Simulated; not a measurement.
# SiGe: a test of stability by relaxation, part 2 of 3

This session takes SiGe and sets out to disturb the structure and relax it again.

DFT PBEsol, scalar-relativistic, plane waves, PAW.

### 5 Relaxation of the disturbed structure

Edit input.yaml of step 4 so:

```diff
@@ -22 +22,6 @@
   eigenvalues: true
+relax:
+  adjacent_minimum: "off"
+  f_tol: 0.01
+  max_steps: 80
+  cell: { stress_tol: 0.1 }
```

The run is started by

```console
$ dft run input.yaml --threads 2 --pin off --max-ram 5120MiB --backend cpu --events-out ev --progress --plain --runs-dir out
```

Output:

```text
Warning: RAYON_NUM_THREADS=2 ignored (pool sized by the plan → 2); use --threads N
Engine: dft, aarch64-unknown-linux-gnu
[... 4 set-up lines as earlier in the session ...]
  exchange = pbesol_x
  correlation = pbesol_c
Crystal: 4 atoms, lattice volume = 82.486 Å³
Basis set: ecut = 420 eV, 1599 PW (Γ), exchange–correlation on 54×50×90 points (8 copies of the dense FFT grid, shifted against one another)
Bands: 22, of which v1, the nominal top of the filled ones, is band 18 counted from 1 (17 counted from 0)
[... 2 set-up lines as earlier in the session ...]
k-points: 76 of 144 (time reversal used)
Non-local potential: Si, projectors of the file, l = 0: 2, l = 1: 2, l = 2: 2
Non-local potential: Ge, projectors of the file, l = 0: 2, l = 1: 2, l = 2: 3, l = 3: 1
PAW form: soft (Blöchl's): semilocal exchange-correlation on the pseudo side does not see the compensation charge
PAW frozen core: Si, regenerated for the run's functional, and the local potential with it (the file was generated under x = pbe(κ = 0.804, μ = 0.2195149727645171), c = pbe(β = 0.06672455060314922))
PAW frozen core: Ge, regenerated for the run's functional, and the local potential with it (the file was generated under x = pbe(κ = 0.804, μ = 0.2195149727645171), c = pbe(β = 0.06672455060314922))
PAW one-centre angular grid: Si, 110 points (default); XC on 64 Gauss nodes
PAW one-centre angular grid: Ge, 590 points (default); XC on 64 Gauss nodes
Initial density: superposition of atomic densities (neutral atoms: chi_scale 0, normalization atom), corrected by the library's trained network
Initial wavefunctions: pseudopotential atomic-orbital guess
Functional: x = pbesol(κ = 0.804, μ = 0.12345679012345678), c = pbesol(β = 0.046)
SCF iter   1: F=—  HF=-9747.781608 eV  |F-HF|=—  |Δ(HF+E_count)|=         —  Δρ=3.12e-3  dr2=9.83e-3  ethr=1.77e-3  ⟨swp⟩=6.3  Hψ=8214  notcnv=0
preconditioner: auto → Kerker (q_TF=auto, 2.376 Å⁻¹)  [metal: Δε(μ)=0.016 eV  Ē_g=8.037 eV  σ=0.030 eV  W_gap=0.29  n_scr=22 (ndim 8)  ℏωp=16.4 eV  f_vac=0.002  D(μ)=1.88/eV (n_scr^D=12)]
SCF iter   2: F=—  HF=-9747.779748 eV  |F-HF|=—  |Δ(HF+E_count)|=   1.86e-3  Δρ=1.78e-3  dr2=3.92e-3  ethr=2.73e-5  ⟨swp⟩=2.8  Hψ=3856  notcnv=0
SCF iter   3: F=—  HF=-9747.778988 eV  |F-HF|=—  |Δ(HF+E_count)|=   7.60e-4  Δρ=5.29e-4  dr2=4.08e-4  ethr=1.09e-5  ⟨swp⟩=2.0  Hψ=2253  notcnv=0
SCF iter   4: F=—  HF=-9747.778855 eV  |F-HF|=—  |Δ(HF+E_count)|=   1.33e-4  Δρ=2.67e-4  dr2=8.47e-5  ethr=1.13e-6  ⟨swp⟩=2.0  Hψ=2995  notcnv=0
SCF iter   5: F=—  HF=-9747.778855 eV  |F-HF|=—  |Δ(HF+E_count)|=   1.30e-7  Δρ=1.01e-4  dr2=8.39e-6  ethr=2.35e-7  ⟨swp⟩=2.0  Hψ=2649  notcnv=0
SCF iter   6: F=—  HF=-9747.778852 eV  |F-HF|=—  |Δ(HF+E_count)|=   2.25e-6  Δρ=3.80e-5  dr2=1.56e-6  ethr=2.33e-8  ⟨swp⟩=2.0  Hψ=2652  notcnv=0
SCF iter   7: F=—  HF=-9747.778853 eV  |F-HF|=—  |Δ(HF+E_count)|=   7.67e-7  Δρ=1.59e-5  dr2=2.41e-7  ethr=4.35e-9  ⟨swp⟩=2.0  Hψ=3032  notcnv=0
SCF iter   8: F=-9747.778853 eV  HF=-9747.778853 eV  |F-HF|=1.38e-9  |Δ(HF+E_count)|=   1.31e-7  Δρ=6.20e-6  dr2=5.13e-8  ethr=2.78e-10  ⟨swp⟩=4.2  Hψ=6220  notcnv=0
SCF 1 converged in 8 iterations: F = -9747.778853 eV  dr2 = 5.13e-8
relax step   1: F+E_penalty+E_count = -9747.77885313 eV  Δ(F+E_penalty+E_count) = +0.000e0 eV  max|allowed force component| = 7.548e0 eV/Å  Δτ_max = 0.0000 Å  P = +9.504 GPa  Ω = 82.486 Å³  (8 SCF iters, dr2 threshold 1.00e-7 eV, accepted)
Crystal: 4 atoms, lattice volume = 82.911 Å³
Basis set: ecut = 420 eV, 1631 PW (Γ), exchange–correlation on 54×50×90 points (8 copies of the dense FFT grid, shifted against one another)
Initial density: handed on by an earlier stage of this run
Initial wavefunctions: those handed on with the density
iter 1 solved again at ethr=4.73e-4 eV; its pass at ethr=3.10e-3 eV (dr2=1.70e-1 eV) is discarded
SCF iter   1: F=—  HF=-9749.591081 eV  |F-HF|=—  |Δ(HF+E_count)|=         —  Δρ=1.29e-2  dr2=1.71e-1  ethr=4.73e-4  ⟨swp⟩=1.0  Hψ=10362  notcnv=0
preconditioner: auto → Kerker (q_TF=auto, 2.374 Å⁻¹)  [metal: Δε(μ)=0.018 eV  Ē_g=8.105 eV  σ=0.030 eV  W_gap=0.32  n_scr=22 (ndim 8)  ℏωp=16.3 eV  f_vac=0.005  D(μ)=1.59/eV (n_scr^D=4)]
SCF iter   2: F=—  HF=-9749.563983 eV  |F-HF|=—  |Δ(HF+E_count)|=   2.71e-2  Δρ=7.39e-3  dr2=6.18e-2  ethr=4.73e-4  ⟨swp⟩=2.0  Hψ=1904  notcnv=0
SCF iter   3: F=—  HF=-9749.549039 eV  |F-HF|=—  |Δ(HF+E_count)|=   1.49e-2  Δρ=1.00e-3  dr2=1.10e-3  ethr=1.72e-4  ⟨swp⟩=3.3  Hψ=2851  notcnv=0
SCF iter   4: F=—  HF=-9749.548801 eV  |F-HF|=—  |Δ(HF+E_count)|=   2.38e-4  Δρ=4.76e-4  dr2=3.65e-4  ethr=3.06e-6  ⟨swp⟩=2.0  Hψ=3041  notcnv=0
SCF iter   5: F=—  HF=-9749.548701 eV  |F-HF|=—  |Δ(HF+E_count)|=   1.00e-4  Δρ=2.09e-4  dr2=1.21e-4  ethr=1.01e-6  ⟨swp⟩=3.0  Hψ=3421  notcnv=0
SCF iter   6: F=—  HF=-9749.548687 eV  |F-HF|=—  |Δ(HF+E_count)|=   1.40e-5  Δρ=5.83e-5  dr2=1.18e-5  ethr=3.37e-7  ⟨swp⟩=2.3  Hψ=2206  notcnv=0
SCF iter   7: F=—  HF=-9749.548687 eV  |F-HF|=—  |Δ(HF+E_count)|=   2.79e-7  Δρ=3.33e-5  dr2=9.94e-7  ethr=3.28e-8  ⟨swp⟩=2.0  Hψ=3042  notcnv=0
SCF iter   8: F=-9749.548686 eV  HF=-9749.548686 eV  |F-HF|=4.24e-8  |Δ(HF+E_count)|=   7.16e-7  Δρ=1.08e-5  dr2=1.44e-7  ethr=1.11e-9  ⟨swp⟩=5.9  Hψ=7855  notcnv=0
SCF 2 converged in 8 iterations: F = -9749.548686 eV  dr2 = 1.44e-7
relax step   2: F+E_penalty+E_count = -9749.54868640 eV  Δ(F+E_penalty+E_count) = -1.770e0 eV  max|allowed force component| = 1.202e0 eV/Å  Δτ_max = 0.1977 Å  P = +2.408 GPa  Ω = 82.911 Å³  energy of the carried Pulay correction = -7.115e-5 eV  (8 SCF iters, dr2 threshold 4.00e-7 eV, accepted)
Crystal: 4 atoms, lattice volume = 83.235 Å³
Basis set: ecut = 420 eV, 1653 PW (Γ), exchange–correlation on 54×50×90 points (8 copies of the dense FFT grid, shifted against one another)
iter 1 solved again at ethr=9.51e-5 eV; its pass at ethr=3.10e-3 eV (dr2=3.42e-2 eV) is discarded
SCF iter   1: F=—  HF=-9749.820390 eV  |F-HF|=—  |Δ(HF+E_count)|=         —  Δρ=7.31e-3  dr2=3.50e-2  ethr=9.51e-5  ⟨swp⟩=1.3  Hψ=11388  notcnv=0
preconditioner: auto → Resta (q_TF=auto, 2.373 Å⁻¹)  ε∞=5.0  [insulator: Δε(μ)=0.243 eV  Ē_g=8.147 eV  σ=0.030 eV  W_gap=1.00  n_scr=22 (ndim 8)  ℏωp=16.3 eV  f_vac=0.009  D(μ)=0.00/eV (n_scr^D=0)  ε∞_Penn≈5.0]
SCF iter   2: F=—  HF=-9749.813761 eV  |F-HF|=—  |Δ(HF+E_count)|=   6.63e-3  Δρ=4.08e-3  dr2=1.13e-2  ethr=9.51e-5  ⟨swp⟩=2.0  Hψ=1978  notcnv=0
SCF iter   3: F=—  HF=-9749.811229 eV  |F-HF|=—  |Δ(HF+E_count)|=   2.53e-3  Δρ=3.55e-4  dr2=1.20e-4  ethr=3.14e-5  ⟨swp⟩=2.2  Hψ=2578  notcnv=0
SCF iter   4: F=—  HF=-9749.811253 eV  |F-HF|=—  |Δ(HF+E_count)|=   2.42e-5  Δρ=1.62e-4  dr2=1.98e-5  ethr=3.35e-7  ⟨swp⟩=2.0  Hψ=3040  notcnv=0
SCF iter   5: F=—  HF=-9749.811238 eV  |F-HF|=—  |Δ(HF+E_count)|=   1.48e-5  Δρ=5.04e-5  dr2=3.24e-6  ethr=5.50e-8  ⟨swp⟩=2.0  Hψ=3034  notcnv=0
SCF iter   6: F=-9749.811239 eV  HF=-9749.811238 eV  |F-HF|=1.68e-7  |Δ(HF+E_count)|=   2.43e-7  Δρ=1.64e-5  dr2=3.34e-7  ethr=1.11e-9  ⟨swp⟩=3.3  Hψ=7122  notcnv=0
SCF 3 converged in 6 iterations: F = -9749.811239 eV  dr2 = 3.34e-7
relax step   3: F+E_penalty+E_count = -9749.81123860 eV  Δ(F+E_penalty+E_count) = -2.626e-1 eV  max|allowed force component| = 2.712e-1 eV/Å  Δτ_max = 0.0797 Å  P = +1.685 GPa  Ω = 83.235 Å³  energy of the carried Pulay correction = -1.252e-4 eV  (6 SCF iters, dr2 threshold 4.00e-7 eV, accepted)
Crystal: 4 atoms, lattice volume = 84.407 Å³
Basis set: ecut = 420 eV, 1677 PW (Γ), exchange–correlation on 54×50×90 points (8 copies of the dense FFT grid, shifted against one another)
iter 1 solved again at ethr=4.99e-6 eV; its pass at ethr=3.10e-3 eV (dr2=1.80e-3 eV) is discarded
SCF iter   1: F=—  HF=-9749.829297 eV  |F-HF|=—  |Δ(HF+E_count)|=         —  Δρ=1.70e-3  dr2=2.07e-3  ethr=4.99e-6  ⟨swp⟩=2.0  Hψ=10480  notcnv=0
preconditioner: auto → Resta (q_TF=auto, 2.367 Å⁻¹)  ε∞=5.0  [insulator: Δε(μ)=0.292 eV  Ē_g=8.080 eV  σ=0.030 eV  W_gap=1.00  n_scr=22 (ndim 8)  ℏωp=16.2 eV  f_vac=0.013  D(μ)=0.00/eV (n_scr^D=0)  ε∞_Penn≈5.0]
SCF iter   2: F=—  HF=-9749.828938 eV  |F-HF|=—  |Δ(HF+E_count)|=   3.58e-4  Δρ=9.64e-4  dr2=7.08e-4  ethr=4.99e-6  ⟨swp⟩=1.0  Hψ=1673  notcnv=0
SCF iter   3: F=—  HF=-9749.828781 eV  |F-HF|=—  |Δ(HF+E_count)|=   1.58e-4  Δρ=1.03e-4  dr2=1.24e-5  ethr=1.97e-6  ⟨swp⟩=2.0  Hψ=2168  notcnv=0
SCF iter   4: F=—  HF=-9749.828787 eV  |F-HF|=—  |Δ(HF+E_count)|=   6.20e-6  Δρ=5.76e-5  dr2=3.25e-6  ethr=3.45e-8  ⟨swp⟩=2.0  Hψ=3040  notcnv=0
SCF iter   5: F=—  HF=-9749.828786 eV  |F-HF|=—  |Δ(HF+E_count)|=   6.71e-7  Δρ=2.01e-5  dr2=5.28e-7  ethr=9.03e-9  ⟨swp⟩=2.0  Hψ=3040  notcnv=0
SCF iter   6: F=-9749.828787 eV  HF=-9749.828787 eV  |F-HF|=2.84e-8  |Δ(HF+E_count)|=   4.11e-7  Δρ=4.72e-6  dr2=2.42e-8  ethr=1.11e-9  ⟨swp⟩=5.1  Hψ=6970  notcnv=0
SCF 4 converged in 6 iterations: F = -9749.828787 eV  dr2 = 2.42e-8
relax step   4: F+E_penalty+E_count = -9749.82878686 eV  Δ(F+E_penalty+E_count) = -1.755e-2 eV  max|allowed force component| = 1.694e-1 eV/Å  Δτ_max = 0.0159 Å  P = +0.457 GPa  Ω = 84.407 Å³  energy of the carried Pulay correction = -3.189e-4 eV  (6 SCF iters, dr2 threshold 4.00e-7 eV, accepted)
Crystal: 4 atoms, lattice volume = 84.874 Å³
Basis set: ecut = 420 eV, 1683 PW (Γ), exchange–correlation on 54×50×90 points (8 copies of the dense FFT grid, shifted against one another)
iter 1 solved again at ethr=3.89e-6 eV; its pass at ethr=3.10e-3 eV (dr2=1.40e-3 eV) is discarded
SCF iter   1: F=—  HF=-9749.832026 eV  |F-HF|=—  |Δ(HF+E_count)|=         —  Δρ=1.77e-3  dr2=1.51e-3  ethr=3.89e-6  ⟨swp⟩=2.0  Hψ=9939  notcnv=0
preconditioner: auto → Resta (q_TF=auto, 2.365 Å⁻¹)  ε∞=5.0  [insulator: Δε(μ)=0.328 eV  Ē_g=8.059 eV  σ=0.030 eV  W_gap=1.00  n_scr=22 (ndim 8)  ℏωp=16.1 eV  f_vac=0.013  D(μ)=0.00/eV (n_scr^D=0)  ε∞_Penn≈5.0]
SCF iter   2: F=—  HF=-9749.831852 eV  |F-HF|=—  |Δ(HF+E_count)|=   1.74e-4  Δρ=9.86e-4  dr2=4.63e-4  ethr=3.89e-6  ⟨swp⟩=1.0  Hψ=1672  notcnv=0
SCF iter   3: F=—  HF=-9749.831791 eV  |F-HF|=—  |Δ(HF+E_count)|=   6.09e-5  Δρ=7.56e-5  dr2=4.88e-6  ethr=1.29e-6  ⟨swp⟩=1.6  Hψ=1935  notcnv=0
SCF iter   4: F=—  HF=-9749.831801 eV  |F-HF|=—  |Δ(HF+E_count)|=   9.51e-6  Δρ=3.52e-5  dr2=9.91e-7  ethr=1.11e-9  ⟨swp⟩=7.1  Hψ=8907  notcnv=0
SCF iter   5: F=-9749.831801 eV  HF=-9749.831800 eV  |F-HF|=1.82e-7  |Δ(HF+E_count)|=   4.80e-7  Δρ=1.51e-5  dr2=2.31e-7  ethr=1.11e-9  ⟨swp⟩=5.1  Hψ=7411  notcnv=0
SCF 5 converged in 5 iterations: F = -9749.831801 eV  dr2 = 2.31e-7
relax step   5: F+E_penalty+E_count = -9749.83180059 eV  Δ(F+E_penalty+E_count) = -3.014e-3 eV  max|allowed force component| = 7.494e-3 eV/Å  Δτ_max = 0.0199 Å  P = +0.012 GPa  Ω = 84.874 Å³  energy of the carried Pulay correction = -3.954e-4 eV  (5 SCF iters, dr2 threshold 4.00e-7 eV, accepted)
Basis set: ecut = 420 eV, 1683 PW (Γ), exchange–correlation on 54×54×90 points (8 copies of the dense FFT grid, shifted against one another)
Initial wavefunctions: pseudopotential atomic-orbital guess (no wavefunctions were taken with the density)
iter 1 solved again at ethr=3.52e-7 eV; its pass at ethr=3.10e-3 eV (dr2=1.27e-4 eV) is discarded
SCF iter   1: F=—  HF=-9749.823782 eV  |F-HF|=—  |Δ(HF+E_count)|=         —  Δρ=1.34e-3  dr2=4.13e-5  ethr=3.52e-7  ⟨swp⟩=2.1  Hψ=11799  notcnv=0
preconditioner: auto → Resta (q_TF=auto, 2.365 Å⁻¹)  ε∞=5.0  [insulator: Δε(μ)=0.335 eV  Ē_g=8.063 eV  σ=0.030 eV  W_gap=1.00  n_scr=22 (ndim 8)  ℏωp=16.1 eV  f_vac=0.012  D(μ)=0.00/eV (n_scr^D=0)  ε∞_Penn≈5.0]
SCF iter   2: F=—  HF=-9749.830947 eV  |F-HF|=—  |Δ(HF+E_count)|=   7.16e-3  Δρ=6.75e-4  dr2=8.71e-6  ethr=1.15e-7  ⟨swp⟩=2.0  Hψ=2387  notcnv=0
SCF iter   3: F=—  HF=-9749.833108 eV  |F-HF|=—  |Δ(HF+E_count)|=   2.16e-3  Δρ=1.05e-4  dr2=7.31e-7  ethr=2.42e-8  ⟨swp⟩=2.0  Hψ=2255  notcnv=0
SCF iter   4: F=—  HF=-9749.833156 eV  |F-HF|=—  |Δ(HF+E_count)|=   4.83e-5  Δρ=1.47e-5  dr2=1.87e-7  ethr=2.03e-9  ⟨swp⟩=2.0  Hψ=2973  notcnv=0
SCF iter   5: F=—  HF=-9749.833156 eV  |F-HF|=—  |Δ(HF+E_count)|=   1.58e-7  Δρ=5.10e-6  dr2=4.64e-8  ethr=5.19e-10  ⟨swp⟩=2.0  Hψ=3022  notcnv=0
SCF iter   6: F=—  HF=-9749.833156 eV  |F-HF|=—  |Δ(HF+E_count)|=   4.08e-8  Δρ=7.08e-7  dr2=6.17e-10  ethr=1.29e-10  ⟨swp⟩=2.0  Hψ=2280  notcnv=0
SCF iter   7: F=-9749.833156 eV  HF=-9749.833156 eV  |F-HF|=2.91e-11  |Δ(HF+E_count)|=  9.73e-10  Δρ=2.98e-7  dr2=1.57e-10  ethr=1.00e-12  ⟨swp⟩=5.0  Hψ=5488  notcnv=0
SCF 6 converged in 7 iterations: F = -9749.833156 eV  dr2 = 1.57e-10
relax step   6: F+E_penalty+E_count = -9749.83315642 eV  Δ(F+E_penalty+E_count) = -1.356e-3 eV  max|allowed force component| = 7.420e-3 eV/Å  Δτ_max = 0.0000 Å  P = +0.042 GPa  Ω = 84.874 Å³  stress off target by 1.08e-1 GPa  SCF on the basis re-selected at this cell (its energy is not comparable with the rows above)  (7 SCF iters)
basis re-selected at this cell: Δ(F+E_penalty+E_count) = -1.356e-3 eV, ΔP = +0.030 GPa vs the last step (what re-selecting the basis moved, of the pressure what is left beyond the Pulay correction that the steps carried, after the strain that the cell walked since its last selection, with what the two solves' SCF thresholds leave and, on support functions, any second-order correction that the steps lacked; it is no measure of the basis error at this ecutwfc). The dense FFT grid was sized anew with the basis: this SCF ran on 27×27×45 points, the steps before it on 27×25×45, so part of this shift can come from that change (see relax.cell in the input reference). This SCF's stress stands 1.08e-1 GPa from its target on what of the cell is left free (relax.cell.stress_tol is 1.00e-1 GPa) and its largest allowed force component is 7.42e-3 eV/Å (relax.f_tol is 1.00e-2 eV/Å): not within both, so this SCF does not close the relaxation
Crystal: 4 atoms, lattice volume = 84.916 Å³
Basis set: ecut = 420 eV, 1689 PW (Γ), exchange–correlation on 54×54×90 points (8 copies of the dense FFT grid, shifted against one another)
iter 1 solved again at ethr=4.57e-7 eV; its pass at ethr=3.10e-3 eV (dr2=1.64e-4 eV) is discarded
SCF iter   1: F=—  HF=-9749.833322 eV  |F-HF|=—  |Δ(HF+E_count)|=         —  Δρ=6.69e-4  dr2=1.79e-4  ethr=4.57e-7  ⟨swp⟩=2.7  Hψ=9588  notcnv=0
preconditioner: auto → Resta (q_TF=auto, 2.365 Å⁻¹)  ε∞=5.0  [insulator: Δε(μ)=0.338 eV  Ē_g=8.058 eV  σ=0.030 eV  W_gap=1.00  n_scr=22 (ndim 8)  ℏωp=16.1 eV  f_vac=0.012  D(μ)=0.00/eV (n_scr^D=0)  ε∞_Penn≈5.0]
SCF iter   2: F=—  HF=-9749.833306 eV  |F-HF|=—  |Δ(HF+E_count)|=   1.68e-5  Δρ=3.74e-4  dr2=5.96e-5  ethr=4.57e-7  ⟨swp⟩=1.0  Hψ=1672  notcnv=0
SCF iter   3: F=—  HF=-9749.833281 eV  |F-HF|=—  |Δ(HF+E_count)|=   2.51e-5  Δρ=1.78e-5  dr2=1.34e-7  ethr=1.66e-7  ⟨swp⟩=1.0  Hψ=1672  notcnv=0
SCF iter   4: F=—  HF=-9749.833279 eV  |F-HF|=—  |Δ(HF+E_count)|=   1.14e-6  Δρ=3.61e-6  dr2=9.34e-9  ethr=8.05e-11  ⟨swp⟩=6.1  Hψ=8043  notcnv=0
SCF iter   5: F=-9749.833279 eV  HF=-9749.833279 eV  |F-HF|=4.77e-9  |Δ(HF+E_count)|=   6.08e-9  Δρ=1.64e-6  dr2=1.65e-9  ethr=2.59e-11  ⟨swp⟩=2.0  Hψ=5623  notcnv=0
SCF 7 converged in 5 iterations: F = -9749.833279 eV  dr2 = 1.65e-9
relax step   7: F+E_penalty+E_count = -9749.83327948 eV  Δ(F+E_penalty+E_count) = -1.231e-4 eV  max|allowed force component| = 7.770e-4 eV/Å  Δτ_max = 0.0077 Å  P = +0.002 GPa  Ω = 84.916 Å³  energy of the carried Pulay correction = -6.668e-6 eV  (5 SCF iters, dr2 threshold 2.90e-8 eV, accepted)
iter 1 solved again at ethr=2.32e-7 eV; its pass at ethr=3.10e-3 eV (dr2=8.34e-5 eV) is discarded
SCF iter   1: F=—  HF=-9749.832937 eV  |F-HF|=—  |Δ(HF+E_count)|=         —  Δρ=2.54e-4  dr2=1.14e-6  ethr=2.32e-7  ⟨swp⟩=2.2  Hψ=11850  notcnv=0
preconditioner: auto → Resta (q_TF=auto, 2.365 Å⁻¹)  ε∞=5.0  [insulator: Δε(μ)=0.339 eV  Ē_g=8.058 eV  σ=0.030 eV  W_gap=1.00  n_scr=22 (ndim 8)  ℏωp=16.1 eV  f_vac=0.012  D(μ)=0.00/eV (n_scr^D=0)  ε∞_Penn≈5.0]
SCF iter   2: F=—  HF=-9749.833194 eV  |F-HF|=—  |Δ(HF+E_count)|=   2.57e-4  Δρ=1.28e-4  dr2=2.87e-7  ethr=3.17e-9  ⟨swp⟩=2.2  Hψ=2431  notcnv=0
SCF iter   3: F=—  HF=-9749.833285 eV  |F-HF|=—  |Δ(HF+E_count)|=   9.14e-5  Δρ=2.39e-6  dr2=1.00e-9  ethr=7.96e-10  ⟨swp⟩=2.0  Hψ=1985  notcnv=0
SCF iter   4: F=—  HF=-9749.833285 eV  |F-HF|=—  |Δ(HF+E_count)|=   2.25e-8  Δρ=6.47e-7  dr2=2.66e-10  ethr=1.00e-12  ⟨swp⟩=5.8  Hψ=7221  notcnv=0
SCF iter   5: F=-9749.833285 eV  HF=-9749.833285 eV  |F-HF|=6.18e-11  |Δ(HF+E_count)|=  2.55e-11  Δρ=2.08e-7  dr2=5.80e-11  ethr=1.00e-12  ⟨swp⟩=4.0  Hψ=6080  notcnv=0
SCF 8 converged in 5 iterations: F = -9749.833285 eV  dr2 = 5.80e-11
relax step   8: F+E_penalty+E_count = -9749.83328508 eV  Δ(F+E_penalty+E_count) = -5.597e-6 eV  max|allowed force component| = 7.748e-4 eV/Å  Δτ_max = 0.0000 Å  P = +0.002 GPa  Ω = 84.916 Å³  stress off target by 3.98e-3 GPa  SCF on the basis re-selected at this cell (its energy is not comparable with the rows above)  (5 SCF iters)
basis re-selected at this cell: Δ(F+E_penalty+E_count) = -5.597e-6 eV, ΔP = -0.000 GPa vs the last step (what re-selecting the basis moved, of the pressure what is left beyond the Pulay correction that the steps carried, after the strain that the cell walked since its last selection, with what the two solves' SCF thresholds leave and, on support functions, any second-order correction that the steps lacked; it is no measure of the basis error at this ecutwfc). This SCF's stress stands 3.98e-3 GPa from its target on what of the cell is left free (relax.cell.stress_tol is 1.00e-1 GPa) and its largest allowed force component is 7.75e-4 eV/Å (relax.f_tol is 1.00e-2 eV/Å): within both
SCF converged after 5 iterations
Free energy (F): -9749.833285 eV
Harris-Foulkes:  -9749.833285 eV  (|F-HF|=6.18e-11)
Internal energy: -9749.833285 eV  (E = F + TS)
E sigma→0 (E₀):  -9749.833285 eV
Fermi energy:    7.815211 eV
--- Per-component energies (eV) ---
  E_band       = -305.228623
  E_kinetic    = 303.909634
  E_local      = -5302.005277  (includes V_loc(G=0)·N_el)
  E_nonlocal   = 893.388741
  E_hartree    = 2328.347998
  E_xc         = -259.374248
  E_vxc        = -223.288442  (∫ρ·V_xc dr)
  E_paw        = -4957.257889  (= ΣΔE_a)
  E_vpaw       = -633.930025  (= ΣTr[D̂ρ^β])
  E_aug_tail   = 0.000616  (compensation charges beyond the density's cutoff)
  E_ewald      = -2758.741853
  E_core_change = 1.898994  (= ΣΔE_core)
  E_smearing   = -0.000000  (= −TS)
  E_closure    = 0.000000  (closes the sum)
  Σ components = -9749.833285   (vs F -9749.833285, Δ=0.00e0)
--- Forces (eV/Å), atoms counted from 1 ---
  atom   1  Si     0.00077477     0.00064534    -0.00010294
  atom   2  Si    -0.00076990    -0.00068815    -0.00014292
  atom   3  Ge    -0.00021290    -0.00047794     0.00013130
  atom   4  Ge     0.00020801     0.00052075     0.00011448
  max |Σ_I F_I| component: 8.60e-8 eV/Å
--- Stress (GPa, compression-positive) ---
        0.001707      -0.000710      -0.000438
       -0.000710       0.003697       0.000397
       -0.000438       0.000397      -0.000772
  P = ⅓ Tr σ = 0.0015 GPa (0.015 kbar)
--- Band table (eV; the first three rows and the last of 76) ---
  k-point 0: bands = ["-16.9174", "-16.9173", "-16.9122", "-16.9121", "-16.9091", "-16.9091", "-16.8872", "-16.8872", "-16.8835", "-16.8834", "-5.0241", "-2.8540", "0.1520", "6.0543", "6.0547", "7.3486", "7.6462", "7.6466", "8.0271", "9.1441", "9.6697", "9.6700"]
  k-point 1: bands = ["-16.9173", "-16.9173", "-16.9118", "-16.9117", "-16.9096", "-16.9096", "-16.8867", "-16.8867", "-16.8840", "-16.8840", "-4.8282", "-3.4207", "1.1073", "5.4561", "6.2171", "6.2174", "7.2873", "7.2876", "8.2332", "9.6747", "10.0136", "10.0139"]
  k-point 2: bands = ["-16.9173", "-16.9173", "-16.9107", "-16.9107", "-16.9107", "-16.9107", "-16.8853", "-16.8853", "-16.8853", "-16.8853", "-4.2590", "-4.2590", "3.0877", "3.0877", "6.6732", "6.6733", "6.6734", "6.6734", "8.8300", "8.8300", "10.7176", "10.7176"]
  k-point 75: bands = ["-16.9185", "-16.9185", "-16.9076", "-16.9076", "-16.9054", "-16.9054", "-16.8871", "-16.8871", "-16.8817", "-16.8817", "-2.2993", "-2.2993", "0.0367", "0.0367", "5.0537", "5.0538", "5.1213", "5.1214", "8.2677", "8.2678", "9.4222", "9.4223"]
--- Relaxed structure (6 steps of the walk, 6 accepted, 2 SCFs on fresh bases) ---
  F+E_penalty+E_count = -9749.83328508 eV   max|allowed force component| = 7.748e-4 eV/Å   (the final SCF, on the basis selected at the relaxed cell)
  cell:  # Å, volume = 84.9157 Å³
    - [3.9033847706332803, 7.736503961948773e-6, -4.314646348109463e-5]
    - [-1.9516828591217659, 3.380363579147982, 3.1178203376149016e-5]
    - [0.00013168829056131592, -6.934094617147557e-5, 6.435502560066867]
  atoms:
    - { symbol: Si, position: [0.6663838914311311, 0.33310488159387563, 0.8747048151307397] }
    - { symbol: Si, position: [0.33361693118796937, 0.6668944614034662, 0.3747052506357541] }
    - { symbol: Ge, position: [0.6669488145513202, 0.3335666496766727, 0.5002938529390943] }
    - { symbol: Ge, position: [0.33305036292957935, 0.6664340073259858, 0.00029408129441170863] }
```

Wall time 62 s (2 threads of Arm Neoverse V2, shared host); peak memory 0.41 GiB.

The steps of the relaxation:

```csv
step,E - E(step 1) (eV/cell),largest force component (eV/Å),pressure (GPa),volume (Å³)
1,0.0000,7.5476,9.50,82.49
2,-1.7698,1.2023,2.41,82.91
3,-2.0324,0.2712,1.69,83.24
4,-2.0499,0.1694,0.46,84.41
5,-2.0529,0.0075,0.01,84.87
6,-2.0543,0.0074,0.04,84.87
7,-2.0544,0.0008,0.00,84.92
8,-2.0544,0.0008,0.00,84.92
```

Step 1 is the start. Steps 6, 8 each repeat the geometry before them on a plane-wave basis chosen anew, so the energy can jump there without any move.

|  | before | after | change |
| --- | --- | --- | --- |
| a (Å) | 4.002 | 3.903 | -2.5 % |
| b (Å) | 3.694 | 3.903 | +5.7 % |
| c (Å) | 6.264 | 6.436 | +2.7 % |
| α (°) | 91.62 | 90.00 | -1.8 % |
| β (°) | 88.17 | 90.00 | +2.1 % |
| γ (°) | 116.95 | 120.00 | +2.6 % |
| volume (Å³/atom) | 20.62 | 21.23 | +2.9 % |
| shortest distance (Å) | 2.007 | 2.394 | +19.3 % |
| space group (0.01 Å) | P1 | P6_3mc | changed |

(Part 2 of 3 ends here.)
